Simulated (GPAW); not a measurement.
# TaNbCN (R3m) in GPAW: single point with PBEsol

Aim: the single point of TaNbCN with PBEsol.

All numbers are computed with GPAW 26.7.0; they aren't measurements. Logs are shortened: lines on timing, memory, paths and dates and some standing lists are left out, and cuts for length are marked. The log counts tension as positive stress, the text compression.

### Step 1. The crystal as given

Symmetry: R3m, No. 160, trigonal system. Conventional cell: a = 3.165 Å, b = 3.165 Å, c = 15.575 Å, α = 90.00°, β = 90.00°, γ = 120.00°. Ta (site symmetry 3m) has 3 C at 2.17 Å and 3 N at 2.26 Å as nearest neighbours. Nb (site symmetry 3m) is surrounded by 3 C at 2.19 Å and 3 N at 2.35 Å. Around N (site symmetry 3m) lie 3 Ta at 2.26 Å and 3 Nb at 2.35 Å. C (site symmetry 3m) is surrounded by 3 Ta at 2.17 Å and 3 Nb at 2.19 Å.

The cell comes from a database or a generator and needn't be the stable form of this composition.

### Step 2. Single point, PBEsol

Input file run.py:

```python
from ase import Atoms
from ase.dft.bandgap import bandgap
from ase.io import write
from ase.units import GPa
from gpaw import GPAW, PW, setup_paths

setup_paths.insert(0, '.')

atoms = Atoms(['Ta', 'Nb', 'N', 'C'],
              cell=[[1.5824522667, 0.9136292421, 5.1917773755],
                    [-1.5824522667, 0.9136292421, 5.1917773755],
                    [0.0, -1.8272584843, 5.1917773755]],
              scaled_positions=[[0.255902, 0.255902, 0.255902],
                                [0.742451, 0.742451, 0.742451],
                                [0.503931, 0.503931, 0.503931],
                                [0.997717, 0.997717, 0.997717]],
              pbc=True)

calc = GPAW(mode=PW(600),
            xc='PBEsol',
            kpts={'size': (8, 8, 8), 'gamma': True},
            occupations={'name': 'fermi-dirac', 'width': 0.05},
            nbands=33,
            maxiter=120,
            txt='gpaw.txt')
atoms.calc = calc
energy = atoms.get_potential_energy()
forces = atoms.get_forces()
stress = atoms.get_stress()
calc.write('gs.gpw')
write('result.traj', atoms)
print(f'Energy: {energy:.6f} eV')
print('Forces (eV/A):')
print(forces.round(4))
print('Stress (GPa):', (stress / GPa).round(3))
print('Fermi level:', round(calc.get_fermi_level(), 4), 'eV')
print(f'Gap: {bandgap(calc)[0]:.4f} eV, direct: {bandgap(calc, direct=True)[0]:.4f} eV')
```

Potentials or basis: PAW data sets generated in the run's folder for this functional, pw.

Run with:

```console
$ gpaw-setup -f PBEsol C N Nb Ta
$ OMP_NUM_THREADS=1 python run.py
```

gpaw.txt:

```text
__  _  _
 | _ |_)|_||  |
 |__||  | ||/\| - 26.7.0

Input parameters:
  mode=PW(ecut=600.0),
  kpts=MonkhorstPack(size=(8, 8, 8), gamma=True),
  maxiter=120,
  nbands=33,
  occupations=Occupations(name='fermi-dirac', width=0.05),
  xc=XC(name='PBEsol')

Diagonalizing LCAO Hamiltonian
Converting LCAO to pw mode

       C

       Nb

       N

       Ta

Atoms  # Å, Bohr magnetons
|   | symbol |         x |         y |         z |    initial magnetic moments |
|---|--------|-----------|-----------|-----------|-----------------------------|
| 0 |     Ta | -0.000000 | -0.000000 |  3.985759 | ( 0.0000,  0.0000,  0.0000) |
| 1 |     Nb | -0.000000 | -0.000000 | 11.563921 | ( 0.0000,  0.0000,  0.0000) |
| 2 |      N | -0.000000 | -0.000000 |  7.848893 | ( 0.0000,  0.0000,  0.0000) |
| 3 |      C |  0.000000 | -0.000000 | 15.539774 | ( 0.0000,  0.0000,  0.0000) |

Unit cell  # Å
| periodic |         x |         y |        z |  lengths |    angles |
|----------|-----------|-----------|----------|----------|-----------|
|      yes |  1.582452 |  0.913629 | 5.191777 | 5.503946 | 33.418159 |
|      yes | -1.582452 |  0.913629 | 5.191777 | 5.503946 | 33.418159 |
|      yes |  0.000000 | -1.827258 | 5.191777 | 5.503946 | 33.418159 |

Number of symmetries: 6
Symmetry operations  # r_c * U_cc + t_c -> r_c
|   | kind |            matrix            |
|---|------|------------------------------|
| 0 |  E   |  1, 0, 0,  0, 1, 0,  0, 0, 1 |
| 1 |  σ   |  1, 0, 0,  0, 0, 1,  0, 1, 0 |
| 2 |  σ   |  0, 1, 0,  1, 0, 0,  0, 0, 1 |
| 3 |  C3  |  0, 1, 0,  0, 0, 1,  1, 0, 0 |
| 4 |  C3  |  0, 0, 1,  1, 0, 0,  0, 1, 0 |
| 5 |  σ   |  0, 0, 1,  0, 1, 0,  1, 0, 0 |

BZ-sampling:
  Number of BZ points: 512
  Number of IBZ points: 65

  Monkhorst-Pack size: [8, 8, 8]
  Monkhorst-Pack shift: [0.0625, 0.0625, 0.0625]

K-points  # in reciprocal-cell coordinates
|     |                                coordinates |     weight |
|-----|--------------------------------------------|------------|
|   0 | (  0.00000000,   0.00000000,   0.00000000) | 0.00195312 |
|   1 | (  0.12500000,   0.00000000,  -0.12500000) | 0.01171875 |
|   2 | (  0.12500000,   0.00000000,   0.00000000) | 0.01171875 |
|   3 | (  0.12500000,   0.12500000,  -0.12500000) | 0.01171875 |
|   4 | (  0.12500000,   0.12500000,   0.00000000) | 0.01171875 |
|   5 | (  0.12500000,   0.12500000,   0.12500000) | 0.00390625 |
|   6 | (  0.25000000,  -0.12500000,  -0.12500000) | 0.01171875 |
|   7 | (  0.25000000,   0.00000000,  -0.25000000) | 0.01171875 |
|   8 | (  0.25000000,   0.00000000,  -0.12500000) | 0.02343750 |
|   9 | (  0.25000000,   0.00000000,   0.00000000) | 0.01171875 |
| ... |                                            |            |
|  64 | (  0.50000000,   0.50000000,   0.50000000) | 0.00195312 |

Plane wave coefficients: 1517
Cutoff: 600.0 eV

Spin-components: 1 (collinear spins)
Bands:           33
Projectors:      22
Spin-degeneracy: 2
Datatype:        complex128

Parallelization:
  kpt:    1
  domain: 1
  band:   1

Density:
  Valence electrons: 35.0
  Components: 1
  Grid points: [32 32 32]
  Charge: 0.0  # |e|

Potential:
  Grid points: [32 32 32]

species:
  Ta:
    name:    Tantalum
    Z:       73.0
    valence: 13
    core:    60
    charge:  0.0  # [|e|]
    compensation charges:
      type: gauss
      rc: 0.42  # [Å]
      lmax: 2
    cutoffs:
      filter: 2.36  # [Å]
      core: 3.45  # [Å]
    projectors
    | kind |    occ | energy [eV] | rcut [Å] |
    |------|--------|-------------|----------|
    |   5s |  2.000 |     -72.818 |    1.365 |
    |   6s |  2.000 |      -5.457 |    1.365 |
    |   5p |  6.000 |     -39.444 |    1.349 |
    |   6p |  0.000 |      -1.369 |    1.349 |
    |   5d |  3.000 |      -3.632 |    1.307 |
    |    d |        |      23.579 |    1.307 |

    Using partial waves for Ta as LCAO basis

  Nb:
    name:    Niobium
    Z:       41.0
    valence: 13
    core:    28
    charge:  0.0  # [|e|]
    compensation charges:
      type: gauss
      rc: 0.40  # [Å]
      lmax: 2
    cutoffs:
      filter: 2.35  # [Å]
      core: 1.51  # [Å]
    projectors
    | kind |    occ | energy [eV] | rcut [Å] |
    |------|--------|-------------|----------|
    |   4s |  2.000 |     -58.318 |    1.323 |
    |   5s |  1.000 |      -4.011 |    1.323 |
    |   4p |  6.000 |     -34.497 |    1.323 |
    |   5p |  0.000 |      -1.086 |    1.323 |
    |   4d |  4.000 |      -3.056 |    1.244 |
    |    d |        |      24.155 |    1.244 |

    Using partial waves for Nb as LCAO basis

  N:
    name:    Nitrogen
    Z:       7.0
    valence: 5
    core:    2
    charge:  0.0  # [|e|]
    compensation charges:
      type: gauss
      rc: 0.18  # [Å]
      lmax: 2
    cutoffs:
      filter: 1.11  # [Å]
      core: 0.96  # [Å]
    projectors
    | kind |    occ | energy [eV] | rcut [Å] |
    |------|--------|-------------|----------|
    |   2s |  2.000 |     -18.455 |    0.603 |
    |   2p |  3.000 |      -7.035 |    0.529 |
    |    s |        |       8.756 |    0.603 |
    |    p |        |      20.177 |    0.529 |
    |    d |        |       0.000 |    0.577 |

    Using partial waves for N as LCAO basis

  C:
    name:    Carbon
    Z:       6.0
    valence: 4
    core:    2
    charge:  0.0  # [|e|]
    compensation charges:
      type: gauss
      rc: 0.20  # [Å]
      lmax: 2
    cutoffs:
      filter: 1.14  # [Å]
      core: 1.14  # [Å]
    projectors
    | kind |    occ | energy [eV] | rcut [Å] |
    |------|--------|-------------|----------|
    |   2s |  2.000 |     -13.648 |    0.635 |
    |   2p |  2.000 |      -5.232 |    0.635 |
    |    s |        |      13.563 |    0.635 |
    |    p |        |      21.979 |    0.635 |
    |    d |        |       0.000 |    0.635 |

    Using partial waves for C as LCAO basis

Reference energy: -530393.684362  # eV

eigensolver:
  PPCG
  Converge bands: occupied
  niter=2

density mixing:
  MSR1-Mixer
  Pratt-step length: 0.05
  Maximum mixing coefficient: 0.75
  Old densities: 10
  SVD Regularization: 0.005
  Good broyden scale: 1.0
  Trust region scale: 1.0
  Backstep threshold: 4.0
  History deletion threshold: 6.0
  Fourier metric: weight=20.0, sigma=0.015

occupation numbers:
  Fermi-Dirac:
    width: 0.0500  # eV

poisson solver:
  ecut: 4800.0  # eV

xc functional:
  name: PBEsol with 2 nearest neighbor stencil

convergence criteria:
- Maximum [total energy] change in last 3 cyles: 0.0005 eV / valence electron
- Maximum integral of absolute [dens]ity change: 0.0001 electrons / valence electron
- Maximum integral of absolute [eigenst]ate change: 4e-08 eV^2 / valence electron
maximum number of iterations: 120

SCF iterations
|iter     | |      energy | eigst |  dens |
|---------|-|-------------|-------|-------|
|iter:   1| |  -49.289564 | +0.21 |       |
|iter:   2| |  -47.482275 | -1.96 | -0.83 |
|iter:   3| |  -43.588764 | -0.90 | -0.89 |
|iter:   4| |  -43.652704 | -2.27 | -1.53 |
|iter:   5| |  -43.515713 | -2.86 | -1.58 |
|iter:   6| |  -43.515790 | -3.18 | -1.89 |
|iter:   7| |  -43.515488c| -4.70 | -2.85 |
|iter:   8| |  -43.515554c| -5.43 | -3.34 |
|iter:   9| |  -43.515501c| -6.02 | -3.51 |
|iter:  10| |  -43.515503c| -7.52c| -4.04c|

Converged in 10 steps
Energy contributions relative to reference atoms: (reference = -530393.684362)

Energy contributions:
  Kinetic:          14.462295
  Coulomb:         -22.308174
  Zero:             -0.318130
  External:          0.000000
  Xc:              -35.345276
  Entropy:          -0.012437
  Spinorbit:         0.000000
  ----------------------------
  Free energy:     -43.521721
  Extrapolated:    -43.515503

dipole moment: (-0.000000, -0.000000, 29.619743)  # |e|*Ang

Fermi level: 13.593
Eigenvalues  # (at kpt = [0.000, 0.000, 0.000])
| band index |      eig [eV] | occ [0-2] |
|------------|---------------|-----------|
|          0 |       -55.249 |     2.000 |
|        ... |               |           |
|         11 |         7.651 |     2.000 |
|         12 |         7.651 |     2.000 |
|         13 |        11.415 |     2.000 |
|         14 |        11.616 |     2.000 |
|         15 |        11.616 |     2.000 |
|         16 |        12.023 |     2.000 |
[... 8 lines left out ...]
|         25 |        19.121 |     0.000 |
|         26 |        22.010 |     0.000 |
|        ... |               |           |
|         32 |        36.353 |     0.000 |

No gap
No difference between direct/indirect transitions

Forces  # eV/Ang
|       x |        y |        z |
|---------|----------|----------|
| 0.00000 | -0.00000 |  0.01135 |  # Ta   0
| 0.00000 |  0.00000 | -0.05184 |  # Nb   1
| 0.00000 |  0.00000 | -0.27484 |  # N    2
| 0.00000 | -0.00000 |  0.31509 |  # C    3

Stress tensor  # eV/Ang^3
|        x |        y |        z |
|----------|----------|----------|
| 0.092839 | 0.000000 | 0.000000 |
| 0.000000 | 0.092839 | 0.000000 |
| 0.000000 | 0.000000 | 0.090931 |

# Writing to gs.gpw (mode='')
```

Run time: 98 s. Hardware: 1 thread of AMD EPYC 7R32 (Zen 2), shared host; peak memory 0.3 GiB.

Results:

| Item | Value |
| --- | --- |
| Free energy | -43.5217 eV |
| Pressure | -14.8 GPa |
| Largest force | 0.315 eV/Å |
| Band gap on the k mesh | none (metal or under the smearing width) |

Forces on the atoms (eV/Å):
```
Ta   0.000  0.000  0.011
Nb   0.000  0.000 -0.052
N    0.000  0.000 -0.275
C    0.000  0.000  0.315
```

Stress tensor (GPa, compression positive):
```
-14.87   0.00   0.00
  0.00 -14.87   0.00
  0.00   0.00 -14.57
```

Caveat: the cutoff is short for stress and forces, so pressures can be off by a GPa or more; the program warned that so skewed a cell can give wrong results.
